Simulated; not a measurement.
# CaCo2As2 (I4/mmm): relaxation of cell and ions in Python

Wanted for CaCo2As2 (I4/mmm): a relaxation of cell and ions.

All numbers are computed with an electronic-structure code through its Python package. Level of theory: DFT PBEsol, plane waves, PAW.

## (1) The structure

The structure is tetragonal, space group I4/mmm (No. 139). Conventional cell: a = 4.009 Å, b = 4.009 Å, c = 10.094 Å, α = 90.00°, β = 90.00°, γ = 90.00°. Ca (site symmetry 4/mmm) is surrounded by 8 As at 3.15 Å and 8 Co at 3.22 Å. Around Co (site symmetry -4m2) lie 4 As at 2.31 Å. As (site symmetry 4mm) has 4 Co at 2.31 Å and 1 As at 2.76 Å and 4 Ca at 3.15 Å as nearest neighbours.

The script holds or builds the structure itself.

## (2) Script

The input, caco2as2_vcrelax.py:

```python
"""Relax cell and ions of CaCo2As2."""

from collections import Counter
from pathlib import Path
import json
import warnings

import dft as az
from ase.data import atomic_numbers
import matplotlib.pyplot as plt
import numpy as np
from pymatgen.core import Structure
import spglib

def edges_and_angles(cell):
    cell = np.asarray(cell)
    a, b, c = np.linalg.norm(cell, axis=1)
    cosines = cell[1] @ cell[2] / (b * c), cell[0] @ cell[2] / (a * c), cell[0] @ cell[1] / (a * b)
    return (a, b, c, *np.degrees(np.arccos(cosines)))

warnings.simplefilter("ignore", az.DeckWarning)

xtal = (
    az.Lattice.of([-2.004361, 2.004361, 5.047008], [2.004361, -2.004361, 5.047008], [2.004361, 2.004361, -5.047008])
    .atom("Ca", [0.0, 0.0, 0.0])
    .atom("Co", [0.75, 0.25, 0.5])
    .atom("Co", [0.25, 0.75, 0.5])
    .atom("As", [0.363484, 0.363484, 0.0])
    .atom("As", [0.636516, 0.636516, 0.0])
    .moments(Co=2.5)
)

# every cell quantity that the symmetry leaves free
calculation = (
    xtal.calculation()
    .functional(az.Functional.PBESOL)
    .pseudopotentials("paw")
    .basis(450)
    .kpoints(9)
    .occupations("fermi_dirac")
    .spin(az.SpinTreatment.COLLINEAR)
    .relax(force_tolerance=0.02, max_steps=60, cell=True)
    .density()
    .potential()
    .electron_localization_function()
    .output_files(volumetric_format="npy")
)
done = calculation.run(threads=1, pin="off", events_out="events.ndjson")
with open("events.ndjson") as stream:
    events = [json.loads(line) for line in stream]
steps = [e["data"] for e in events if e["event"] == "relax_step"]
summary = done.report
print("step   energy (eV)     max comp. (eV/A)   P (GPa)  SCF")
for s in steps:
    print(f"{s['step']:4d} {s['lagrangian_ev']:15.5f} {s['allowed_force_max_ev_ang']:12.4f} {s['pressure_gpa']:10.3f} {s['n_scf']:5d}")

first, last = steps[0], steps[-1]
symbols = [site.symbol for site in done.lattice.sites]
print(f"energy gained {first['lagrangian_ev'] - last['lagrangian_ev']:.4f} eV in {len(steps) - 1} steps")
for label, vectors in (("before", first["cell_ang"]), ("after", done.lattice.cell_ang)):
    print(label, "a b c (A) {:.4f} {:.4f} {:.4f}  angles {:.2f} {:.2f} {:.2f}".format(*edges_and_angles(vectors)), f" V = {abs(np.linalg.det(vectors)):.3f} A^3")
print("final stress xx yy zz (GPa, compression positive):", np.round(np.diag(summary["stress_gpa"]), 3) + 0.0)

fig, (top, bottom) = plt.subplots(2, 1, sharex=True, figsize=(4.5, 4))
top.plot([s["lagrangian_ev"] - last["lagrangian_ev"] for s in steps], "o-")
top.set_ylabel("E - E(final) (eV)")
bottom.semilogy([max(s["allowed_force_max_ev_ang"], 1e-6) for s in steps], "s-")
bottom.set(xlabel="step", ylabel="largest force (eV/A)")
fig.tight_layout()
fig.savefig("relax.png", dpi=100)

fractions = [site.position_frac for site in done.lattice.sites]
numbers = [atomic_numbers[s] for s in symbols]
for tolerance in (1e-3, 1e-2, 1e-1):
    print(f"space group at {tolerance} A:", spglib.get_spacegroup((done.lattice.cell_ang, fractions, numbers), symprec=tolerance))

energy = summary["free_energy_ev"]
print("F of the CaCo2As2 cell: {:.6f} eV = {:.6f} Ry = {:.6f} Ha".format(energy, energy / 13.605693, energy / 27.211386))
print("Fermi level {:.4f} eV, {} k-points, {} symmetry operations".format(summary["fermi_energy_ev"], summary["n_kpoints"], summary["n_symmetry_ops"]))

final = Structure(done.lattice.cell_ang, [s.symbol for s in done.lattice.sites], [s.position_frac for s in done.lattice.sites])
# shortest distances, periodic images included
shortest = {}
for site, neighbours in zip(final, final.get_all_neighbors(5.0)):
    for other in neighbours:
        pair = "-".join(sorted((site.specie.symbol, other.specie.symbol)))
        shortest[pair] = min(shortest.get(pair, 9e9), other.nn_distance)
for pair, distance in sorted(shortest.items(), key=lambda item: item[1]):
    print(f"shortest {pair:6s} {distance:.4f} A")

folder = Path(done.write_results("fields"))
print("densities in e/A^3, potentials in eV, ELF without unit")
for name in sorted(p.name for p in folder.glob("*.npy")):
    field = np.load(folder / name)
    print(f"{name:16s} {str(field.shape):16s} min {field.min():10.4f}  mean {field.mean():10.4f}  max {field.max():10.4f}")
```

## (3) The calls as engine input

The engine receives this input:

```yaml
crystal:
  lattice:
    - [-2.004361, 2.004361, 5.047008]
    - [2.004361, -2.004361, 5.047008]
    - [2.004361, 2.004361, -5.047008]
  atoms:
    - { symbol: Ca, position: [0.0, 0.0, 0.0] }
    - { symbol: Co, position: [0.75, 0.25, 0.5] }
    - { symbol: Co, position: [0.25, 0.75, 0.5] }
    - { symbol: As, position: [0.363484, 0.363484, 0.0] }
    - { symbol: As, position: [0.636516, 0.636516, 0.0] }
basis:
  ecutwfc: 450.0
kpoints:
  mp_grid:
    grid: [9, 9, 9]
hamiltonian:
  xc: pbesol
  pseudopotentials:
    kind: paw
magnetization:
  spin_polarized: true
  per_species:
    Co: 2.5
scf:
  occupations:
    method: fermi_dirac
relax:
  f_tol: 0.02
  max_steps: 60
  cell: {}
output:
  write_density: true
  write_potential: true
  volumetric_format: npy
  elf: true
```

## (4) Launch

The run is started by

```sh
> python caco2as2_vcrelax.py
```

Q: Predict the main results. Wanted: free energy; moment, net / absolute; moves of the relaxation; energy gained; last largest force component; relaxed conventional cell; space group at the end; highest ELF outside the cores.

The runs gave:

| quantity | value |
| --- | --- |
| free energy | -21609.0681 eV (-4321.8136 eV/atom) |
| moment, net / absolute | 1.16 / 1.27 μB per cell |
| moves of the relaxation | 3 |
| energy gained (ahead of the last change of basis) | 6.1 meV/atom |
| last largest force component | 0.0063 eV/Å |
| relaxed conventional cell | a = 3.946 Å, b = 3.946 Å, c = 10.097 Å, α = 90.00°, β = 90.00°, γ = 90.00° |
| space group at the end | I4/mmm |
| highest ELF outside the cores | 0.64, beside As, off the lines to its neighbours |

In words: A measured lattice constant a of CaCo2As2 is 3.9831 Å (quoted in “Crystallographic, Electronic, Thermal and Magnetic Properties of Single-Crystal SrCo2As2”, 2013, arxiv:1306.5222); the calculated 3.946 Å misses it by -0.9 %. Measured lattice constant c of CaCo2As2: 10.2732 Å (quoted in “Crystallographic, Electronic, Thermal and Magnetic Properties of Single-Crystal SrCo2As2”, 2013, arxiv:1306.5222). This calculation gives 10.097 Å (-1.7 %). 2 values of this kind are on record (10.27 to 10.2732 Å); this one was drawn at random, those with a stated uncertainty first. That is the cell relaxed with PBEsol, without thermal expansion or zero-point motion. Over 3 moves the cell shrank by 3.1 % in volume, and the space group stayed I4/mmm. Only differences from the Fermi energy are physical; the zero of the scale is a convention. Energies along a relaxation are free energies. Rows at an unchanged volume are solved on a plane-wave basis chosen afresh for that cell, so the energy jumps there and such rows are no steps of the walk. Edges and angles that the script prints are those of the cell as typed, here a primitive one. Densities and potentials on the grid are those of the valence electrons, and inside the cores they hang on the potentials used. This cell is a computed structure, which may not be the phase found in nature.

**Sources of the measured values.**

“Crystallographic, Electronic, Thermal and Magnetic Properties of Single-Crystal SrCo2As2”, 2013, arxiv:1306.5222 quotes, for a bulk crystal of CaCo2As2: lattice constant a 3.9831 ± 0.0002 Å; lattice constant c 10.2732 ± 0.0006 Å.

Cost: two timed runs behind this (inputs of 5 atoms) took 3.9 min of wall time each, on one thread of Arm Neoverse V2. The hosts were shared with other jobs. The program was a development build.
